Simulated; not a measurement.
# CN2O: a relaxation, part 3 of 3

The task: find the equilibrium cell of CN2O.

DFT PBE+D3(BJ), scalar-relativistic, plane waves, PAW. Earlier steps stand in the parts before.

### Step 4. Relaxing again on a mesh for the new cell

The input, input.yaml:

```yaml
crystal:
  lattice:
    - [4.4160387714, 0.0, 0.0]
    - [0.0, 4.4160387714, 0.0]
    - [0.0, 0.0, 6.2799210054]
  atoms:
    - { symbol: C, position: [0.0, 0.5, 0.3615047159] }
    - { symbol: C, position: [0.5, 0.0, 0.6384952841] }
    - { symbol: "N", position: [0.8946453523, 0.6053546477, 0.1675803297] }
    - { symbol: "N", position: [0.6053546477, 0.1053546477, 0.8324196703] }
    - { symbol: "N", position: [0.1053546477, 0.3946453523, 0.1675803297] }
    - { symbol: "N", position: [0.3946453523, 0.8946453523, 0.8324196703] }
    - { symbol: O, position: [0.0, 0.5, 0.5523353433] }
    - { symbol: O, position: [0.5, 0.0, 0.4476646567] }
basis:
  ecutwfc: 420
kpoints:
  mp_grid: { grid: [6, 6, 6] }
hamiltonian:
  xc: pbe
  dispersion: d3bj
scf:
  occupations: { method: gaussian, width: 0.02 }
output:
  forces: true
  stress: true
  eigenvalues: true
  write_density: true
  write_potential: true
  elf: true
  volumetric_format: npy
relax:
  adjacent_minimum: "off"
  f_tol: 0.005
  max_steps: 80
  cell: { stress_tol: 0.05 }
```

Started as:

```
$ dft run input.yaml --threads 4 --pin off --max-ram 9216MiB --backend cpu --events-out ev --progress --plain --runs-dir out
```

What it wrote:

```text
Warning: RAYON_NUM_THREADS=4 ignored (pool sized by the plan → 4); use --threads N
Engine: dft, aarch64-unknown-linux-gnu
Pseudopotentials: kind: paw
Pseudopotential: C, paw, valence charge 4, recommended cutoff 420 eV (normal), C.paw
Pseudopotential: N, paw, valence charge 5, recommended cutoff 420 eV (normal), N.paw
Pseudopotential: O, paw, valence charge 6, recommended cutoff 420 eV (normal), O.paw
Functional definition: PBE
  parameter kappa = 0.804
  parameter beta = 0.06672455060314922
  exchange = pbe_x(kappa = kappa, mu = beta*pi^2/3)
  correlation = pbe_c(beta = beta)
Crystal: 8 atoms, lattice volume = 122.467 Å³
Basis set: ecut = 420 eV, 2445 PW (Γ), exchange–correlation on 60×60×90 points (8 copies of the dense FFT grid, shifted against one another)
Bands: 28, of which v1, the nominal top of the filled ones, is band 20 counted from 1 (19 counted from 0)
Symmetry: 8 space group operations
Space group: P-421m (ITA 113), of the structure as read, at distance tolerance 5.0e-5 Å
k-points: 40 of 216 (time reversal used)
Non-local potential: C, projectors of the file, l = 0: 2, l = 1: 2, l = 2: 1
Non-local potential: N, projectors of the file, l = 0: 2, l = 1: 2, l = 2: 1
Non-local potential: O, projectors of the file, l = 0: 2, l = 1: 2, l = 2: 1
PAW form: soft (Blöchl's): semilocal exchange-correlation on the pseudo side does not see the compensation charge
PAW one-centre angular grid: C, 110 points (default); XC on 64 Gauss nodes
PAW one-centre angular grid: N, 110 points (default); XC on 64 Gauss nodes
PAW one-centre angular grid: O, 110 points (default); XC on 64 Gauss nodes
Initial density: superposition of atomic densities (neutral atoms: chi_scale 0, normalization atom), corrected by the library's trained network
Initial wavefunctions: pseudopotential atomic-orbital guess
Functional: x = pbe(κ = 0.804, μ = 0.2195149727645171), c = pbe(β = 0.06672455060314922)
SCF iter   1: F=—  HF=-3164.289859 eV  |F-HF|=—  |Δ(HF+E_count)|=         —  Δρ=2.97e-2  dr2=4.66e-1  ethr=1.77e-3  ⟨swp⟩=6.0  Hψ=5186  notcnv=0
preconditioner: auto → Resta (q_TF=auto, 2.264 Å⁻¹)  ε∞=3.1  [insulator: Δε(μ)=1.290 eV  Ē_g=14.627 eV  σ=0.020 eV  W_gap=1.00  n_scr=28 (ndim 8)  ℏωp=21.2 eV  f_vac=0.209  D(μ)=0.00/eV (n_scr^D=0)  ε∞_Penn≈3.1]
SCF iter   2: F=—  HF=-3164.183551 eV  |F-HF|=—  |Δ(HF+E_count)|=   1.06e-1  Δρ=1.53e-2  dr2=1.10e-1  ethr=1.16e-3  ⟨swp⟩=2.1  Hψ=1675  notcnv=0  defer=144
SCF iter   3: F=—  HF=-3164.164635 eV  |F-HF|=—  |Δ(HF+E_count)|=   1.89e-2  Δρ=7.02e-3  dr2=4.97e-2  ethr=2.74e-4  ⟨swp⟩=2.0  Hψ=1872  notcnv=0  defer=144
SCF iter   4: F=—  HF=-3164.153989 eV  |F-HF|=—  |Δ(HF+E_count)|=   1.06e-2  Δρ=9.55e-4  dr2=9.53e-4  ethr=1.24e-4  ⟨swp⟩=2.0  Hψ=1838  notcnv=0  defer=144
SCF iter   5: F=—  HF=-3164.154576 eV  |F-HF|=—  |Δ(HF+E_count)|=   5.87e-4  Δρ=3.88e-4  dr2=2.01e-4  ethr=2.38e-6  ⟨swp⟩=2.6  Hψ=2215  notcnv=0  defer=143
SCF iter   6: F=—  HF=-3164.154677 eV  |F-HF|=—  |Δ(HF+E_count)|=   1.00e-4  Δρ=9.22e-5  dr2=8.89e-6  ethr=5.02e-7  ⟨swp⟩=2.0  Hψ=1557  notcnv=0  defer=143
SCF iter   7: F=—  HF=-3164.154691 eV  |F-HF|=—  |Δ(HF+E_count)|=   1.47e-5  Δρ=1.91e-5  dr2=3.47e-7  ethr=2.22e-8  ⟨swp⟩=2.0  Hψ=1735  notcnv=0  defer=143
SCF iter   8: F=-3164.154692 eV  HF=-3164.154692 eV  |F-HF|=1.86e-8  |Δ(HF+E_count)|=   4.71e-7  Δρ=3.40e-6  dr2=1.27e-8  ethr=2.50e-10  ⟨swp⟩=15.6  Hψ=8791  notcnv=0
SCF 1 converged in 8 iterations: F = -3164.154692 eV  dr2 = 1.27e-8
relax step   1: F+E_penalty+E_count = -3164.15469174 eV  Δ(F+E_penalty+E_count) = +0.000e0 eV  max|allowed force component| = 1.329e-3 eV/Å  Δτ_max = 0.0000 Å  P = -0.007 GPa  Ω = 122.467 Å³  (8 SCF iters, dr2 threshold 1.00e-7 eV, accepted)
Initial density: handed on by an earlier stage of this run
Initial wavefunctions: pseudopotential atomic-orbital guess (no wavefunctions were taken with the density)
iter 1 solved again at ethr=1.16e-7 eV; its pass at ethr=3.10e-3 eV (dr2=4.66e-5 eV) is discarded
SCF iter   1: F=—  HF=-3164.154685 eV  |F-HF|=—  |Δ(HF+E_count)|=         —  Δρ=4.35e-6  dr2=1.42e-8  ethr=1.16e-7  ⟨swp⟩=3.8  Hψ=8499  notcnv=0
eigensolver tolerance schedule: the retry pair's looser diagonalisation over-reported the residual by 3282.49 of it (diagonalisation noise at 0.14 of the residual, at the tolerance the schedule requests for it); recorded, not acted on — ethr = c·dr2/N_el stays at c = 1.0e-1
preconditioner: auto → Resta (q_TF=auto, 2.264 Å⁻¹)  ε∞=3.1  [insulator: Δε(μ)=0.957 eV  Ē_g=14.582 eV  σ=0.020 eV  W_gap=1.00  n_scr=28 (ndim 8)  ℏωp=21.2 eV  f_vac=0.204  D(μ)=0.00/eV (n_scr^D=0)  ε∞_Penn≈3.1]
SCF iter   2: F=—  HF=-3164.154692 eV  |F-HF|=—  |Δ(HF+E_count)|=   6.55e-6  Δρ=2.25e-6  dr2=5.56e-9  ethr=3.54e-11  ⟨swp⟩=3.1  Hψ=2608  notcnv=0
SCF iter   3: F=—  HF=-3164.154692 eV  |F-HF|=—  |Δ(HF+E_count)|=   8.25e-9  Δρ=8.39e-7  dr2=1.08e-9  ethr=1.39e-11  ⟨swp⟩=2.7  Hψ=1855  notcnv=0
SCF iter   4: F=—  HF=-3164.154692 eV  |F-HF|=—  |Δ(HF+E_count)|=   1.69e-9  Δρ=4.90e-7  dr2=1.20e-10  ethr=2.69e-12  ⟨swp⟩=2.0  Hψ=1733  notcnv=0
SCF iter   5: F=-3164.154692 eV  HF=-3164.154692 eV  |F-HF|=3.91e-11  |Δ(HF+E_count)|=  8.19e-11  Δρ=2.60e-7  dr2=3.93e-11  ethr=1.00e-12  ⟨swp⟩=6.2  Hψ=5164  notcnv=0
SCF 2 converged in 5 iterations: F = -3164.154692 eV  dr2 = 3.93e-11
relax step   2: F+E_penalty+E_count = -3164.15469175 eV  Δ(F+E_penalty+E_count) = -2.668e-9 eV  max|allowed force component| = 1.257e-3 eV/Å  Δτ_max = 0.0000 Å  P = -0.007 GPa  Ω = 122.467 Å³  stress off target by 4.55e-2 GPa  SCF on the basis re-selected at this cell (its energy is not comparable with the rows above)  (5 SCF iters)
basis re-selected at this cell: Δ(F+E_penalty+E_count) = -2.668e-9 eV, ΔP = +0.000 GPa vs the last step (what re-selecting the basis moved, of the pressure what is left beyond the Pulay correction that the steps carried, after the strain that the cell walked since its last selection, with what the two solves' SCF thresholds leave and, on support functions, any second-order correction that the steps lacked; it is no measure of the basis error at this ecutwfc). This SCF's stress stands 4.55e-2 GPa from its target on what of the cell is left free (relax.cell.stress_tol is 5.00e-2 GPa) and its largest allowed force component is 1.26e-3 eV/Å (relax.f_tol is 5.00e-3 eV/Å): within both
SCF converged after 5 iterations
Free energy (F): -3164.154692 eV
Harris-Foulkes:  -3164.154692 eV  (|F-HF|=3.91e-11)
Internal energy: -3164.154692 eV  (E = F + TS)
E sigma→0 (E₀):  -3164.154692 eV
Fermi energy:    0.566583 eV
--- Per-component energies (eV) ---
  E_band       = -346.497283
  E_kinetic    = 1034.504616
  E_local      = -2932.093094  (includes V_loc(G=0)·N_el)
  E_nonlocal   = 339.004145
  E_hartree    = 984.297427
  E_xc         = -473.089309
  E_vxc        = -597.378858  (∫ρ·V_xc dr)
  E_paw        = -1021.579596  (= ΣΔE_a)
  E_vpaw       = -159.134157  (= ΣTr[D̂ρ^β])
  E_aug_tail   = 0.005256  (compensation charges beyond the density's cutoff)
  E_ewald      = -1094.631241
  E_disp       = -0.572895  (pairwise vdW)
  E_smearing   = -0.000000  (= −TS)
  E_closure    = 0.000000  (closes the sum)
  Σ components = -3164.154692   (vs F -3164.154692, Δ=0.00e0)
--- Forces (eV/Å), atoms counted from 1 ---
  atom   1  C      0.00000000    -0.00000000     0.00125690
  atom   2  C      0.00000000     0.00000000    -0.00125690
  atom   3  N      0.00040102    -0.00040102    -0.00075970
  atom   4  N     -0.00040102    -0.00040102     0.00075970
  atom   5  N     -0.00040102     0.00040102    -0.00075970
  atom   6  N      0.00040102     0.00040102     0.00075970
  atom   7  O      0.00000000     0.00000000     0.00037868
  atom   8  O      0.00000000    -0.00000000    -0.00037868
  max |Σ_I F_I| component: 1.91e-17 eV/Å
--- Stress (GPa, compression-positive) ---
       -0.033564       0.000000       0.000000
        0.000000      -0.033564      -0.000000
        0.000000      -0.000000       0.045542
  P = ⅓ Tr σ = -0.0072 GPa (-0.072 kbar)
--- Band table (eV; the first three rows and the last of 40) ---
  k-point 0: bands = ["-23.3982", "-23.3261", "-20.8820", "-20.6727", "-10.5889", "-10.5889", "-8.7882", "-8.6912", "-6.6055", "-6.6055", "-5.7907", "-5.6347", "-4.4713", "-3.8343", "-3.8343", "-3.6493", "-2.7797", "-2.7797", "0.0413", "0.0413", "1.0450", "1.6851", "5.0536", "5.0536", "6.0004", "8.6634", "9.6864", "9.7211"]
  k-point 1: bands = ["-23.3935", "-23.3306", "-20.8814", "-20.6738", "-10.5880", "-10.5880", "-8.8326", "-8.6083", "-6.6112", "-6.6112", "-5.9137", "-5.6286", "-4.3684", "-3.8119", "-3.8119", "-3.6812", "-2.8051", "-2.8051", "0.0531", "0.0531", "1.0583", "1.6692", "5.0753", "5.0753", "6.0747", "8.6862", "9.0578", "9.6766"]
  k-point 2: bands = ["-23.3810", "-23.3429", "-20.8805", "-20.6760", "-10.5864", "-10.5864", "-8.8686", "-8.4913", "-6.6230", "-6.6230", "-6.1136", "-5.6459", "-4.1533", "-3.7780", "-3.7644", "-3.7644", "-2.8589", "-2.8589", "0.0762", "0.0762", "1.0879", "1.6342", "5.1184", "5.1184", "6.2527", "8.2003", "9.3845", "9.5872"]
  k-point 39: bands = ["-23.3469", "-23.3469", "-20.7754", "-20.7754", "-10.7310", "-10.7310", "-8.6285", "-8.6285", "-6.8835", "-6.8835", "-5.8321", "-5.8321", "-3.8236", "-3.8236", "-3.7202", "-3.7202", "-2.9887", "-2.9887", "-0.0250", "-0.0250", "2.1063", "2.1063", "5.0147", "5.0147", "8.1801", "8.1801", "9.2062", "9.2062"]
--- Relaxed structure (1 steps of the walk, 1 accepted, 1 SCFs on fresh bases) ---
  F+E_penalty+E_count = -3164.15469175 eV   max|allowed force component| = 1.257e-3 eV/Å   (the final SCF, on the basis selected at the relaxed cell)
  cell:  # Å, volume = 122.4672 Å³
    - [4.4160387714, 0.0, 0.0]
    - [0.0, 4.4160387714, 0.0]
    - [0.0, 0.0, 6.2799210054]
  atoms:
    - { symbol: C, position: [0.0, 0.5, 0.3615047159] }
    - { symbol: C, position: [0.5, 0.0, 0.6384952841] }
    - { symbol: N, position: [0.8946453523000001, 0.6053546477, 0.1675803297] }
    - { symbol: N, position: [0.6053546477, 0.1053546477, 0.8324196703] }
    - { symbol: N, position: [0.1053546477, 0.3946453523, 0.1675803297] }
    - { symbol: N, position: [0.3946453523, 0.8946453523000001, 0.8324196703] }
    - { symbol: O, position: [0.0, 0.5, 0.5523353433] }
    - { symbol: O, position: [0.5, 0.0, 0.4476646567] }
```

Run time: 6.5 s. Hardware: 4 threads of Arm Neoverse V2, shared host; peak memory 0.45 GiB.

Step by step:

| step | energy from step 1 (eV/cell) | largest force component (eV/Å) | pressure (GPa) | volume (Å³) |
| --- | --- | --- | --- | --- |
| 1 | 0.0000 | 0.0013 | -0.01 | 122.47 |
| 2 | 0.0000 | 0.0013 | -0.01 | 122.47 |

Step 1 is the start. Step 2 repeats the geometry before it on a plane-wave basis chosen anew for that cell, so its energy need not be comparable with the rows above.

|  | before | after | change |
| --- | --- | --- | --- |
| a (Å) | 4.416 | 4.416 | 0.0 % |
| b (Å) | 4.416 | 4.416 | 0.0 % |
| c (Å) | 6.280 | 6.280 | 0.0 % |
| volume (Å³/atom) | 15.31 | 15.31 | 0.0 % |
| shortest distance (Å) | 1.198 | 1.198 | 0.0 % |
| space group (0.01 Å) | P-42_1m | P-42_1m | same |

The run keeps the 8 symmetry operations of the start, so it could not have lowered the symmetry.

Density in a lattice plane of the grid's cell (edges 4.42 and 6.28 Å, at 0.000 of the third edge), which holds C and O.

Values in e/Å³, 12 rows by 8 columns:
```
0.01 0.04 0.30 0.94 1.06 0.94 0.30 0.04
0.01 0.06 0.55 2.06 2.67 2.06 0.55 0.06
0.01 0.04 0.34 1.42 1.84 1.42 0.34 0.04
0.01 0.02 0.18 1.12 1.82 1.12 0.18 0.02
0.00 0.02 0.13 1.04 2.47 1.04 0.13 0.02
0.01 0.02 0.15 1.75 5.27 1.75 0.15 0.02
0.00 0.02 0.15 2.11 6.66 2.11 0.15 0.02
0.01 0.01 0.06 0.41 1.03 0.41 0.06 0.01
0.01 0.01 0.01 0.04 0.07 0.04 0.01 0.01
0.01 0.01 0.01 0.01 0.01 0.01 0.01 0.01
0.01 0.01 0.01 0.01 0.01 0.01 0.01 0.01
0.01 0.02 0.06 0.12 0.12 0.12 0.06 0.02
```
Columns run along the first of these edges and rows up along the second, over one cell in 8 and 12 even steps from the bottom left corner. Atoms in the plane (fractional): C at (0.50, 0.64), O at (0.50, 0.45).

ELF in the same plane.

Ten even steps from ' ' (0.00) to '@' (0.87):
```
    ..++##%%##++==++##%%##++..  
    --##@@@@%%%%%%%%%%@@@@##--  
    ==##%%####%%@@%%####%%##==  
    ::++####**######**####++::  
    ..--**##%%##++##%%##**--..  
      ::==##%%**==**%%##==::    
      ..--****::  ::****--..    
        ::++**++--++**++::      
        ::++%%@@@@@@%%++::      
      ..==##%%##**##%%##==..    
      ::**%%@@**--**@@%%**::    
      ::**@@@@@@%%@@@@@@**::    
      ..==%%@@@@@@@@@@%%==..    
        ..==**%%%%%%**==..      
            ::--==--::          
                                
                                
                                
                                
      ..--==--......--==--..    
```
Columns run along the first of these edges and rows up along the second, over one cell in 16 and 20 even steps from the bottom left corner. Atoms in the plane (fractional): C at (0.50, 0.64), O at (0.50, 0.45).

Both are smooth fields of the valence electrons: close to the nuclei they are not physical.

The highest ELF values outside the cores: 0.96 beside N, off the lines to its neighbours, 0.9 Å from N; 0.90 between the atoms, 0.7 Å from N; 0.90 beside O, off the lines to its neighbours, 0.7 Å from O.

### Step 5. Changing settings: xc_grid 4, n_extra_bands 8, eigensolver.kind davidson

Changes to input.yaml since step 4:

```diff
@@ -16,2 +16,3 @@
   ecutwfc: 420
+  xc_grid: 4
 kpoints:
@@ -23,14 +24,7 @@
   occupations: { method: gaussian, width: 0.02 }
+  n_extra_bands: 8
+  eigensolver: { kind: davidson }
 output:
   forces: true
+  eigenvalues: true
   stress: true
-  eigenvalues: true
-  write_density: true
-  write_potential: true
-  elf: true
-  volumetric_format: npy
-relax:
-  adjacent_minimum: "off"
-  f_tol: 0.005
-  max_steps: 80
-  cell: { stress_tol: 0.05 }
```

Started as:

```
$ dft run input.yaml --threads 4 --pin off --max-ram 9216MiB --backend cpu --events-out ev --progress --plain --runs-dir out
```

What it wrote (excerpt; [...] marks lines left out):

```text
Warning: RAYON_NUM_THREADS=4 ignored (pool sized by the plan → 4); use --threads N
scf.n_extra_bands = 8 over 20 filled bands (N_el = 40.0): the run solves 28 bands
[...]
[... 4 set-up lines as earlier in the session ...]
[...]
  atom   5  N     -0.00035297     0.00035297    -0.00085698
  atom   6  N      0.00035297     0.00035297     0.00085698
  atom   7  O      0.00000000     0.00000000     0.00049951
  atom   8  O      0.00000000    -0.00000000    -0.00049951
[...]
--- Stress (GPa, compression-positive) ---
       -0.033401       0.000000       0.000000
        0.000000      -0.033401      -0.000000
        0.000000      -0.000000       0.046012
  P = ⅓ Tr σ = -0.0069 GPa (-0.069 kbar)
--- Band table (eV; the first three rows and the last of 40) ---
[... band rows left out ...]
[...]
```

Run time: 4.4 s. Hardware: 4 threads of Arm Neoverse V2, shared host; peak memory 0.48 GiB.

```
    run     ending  energy change  pressure (GPa)  gap (eV)  force (eV/Å)  cycles   time
 step 4  converged              0             0.0      0.96          0.00       -  6.5 s
variant  converged   0.0 meV/atom             0.0      0.96          0.00       8  4.4 s
```

Changing the numerical grids and solver hardly moves the energy: 0.0 meV/atom.

### Step 6. Results

This closing draws on all 3 parts. Changes of volume or cell count from the first structure of part 1.

```
                                                                               quantity                                                                      value
                                                                           relaxed cell  a = 4.416 Å, b = 4.416 Å, c = 6.280 Å, α = 90.00°, β = 90.00°, γ = 90.00°
                                                                   space group (0.01 Å)                                                          P-42_1m (No. 113)
                                                                                 volume                                                              15.31 Å³/atom
                                                                        gap on the mesh                                                                    0.96 eV
step 5, run with xc_grid 4, n_extra_bands 8, eigensolver.kind davidson (against step 4)                                                               0.0 meV/atom
```

The volume changed by -27 %, so the start was far from this level's equilibrium or the structure changed its character. The shape changed too: the edges of the input's cell moved by -25.6, -25.6, +31.4 %.

The gaps are Kohn-Sham values of a semilocal functional, not quasiparticle or optical gaps. Such gaps usually fall short of the measured ones.
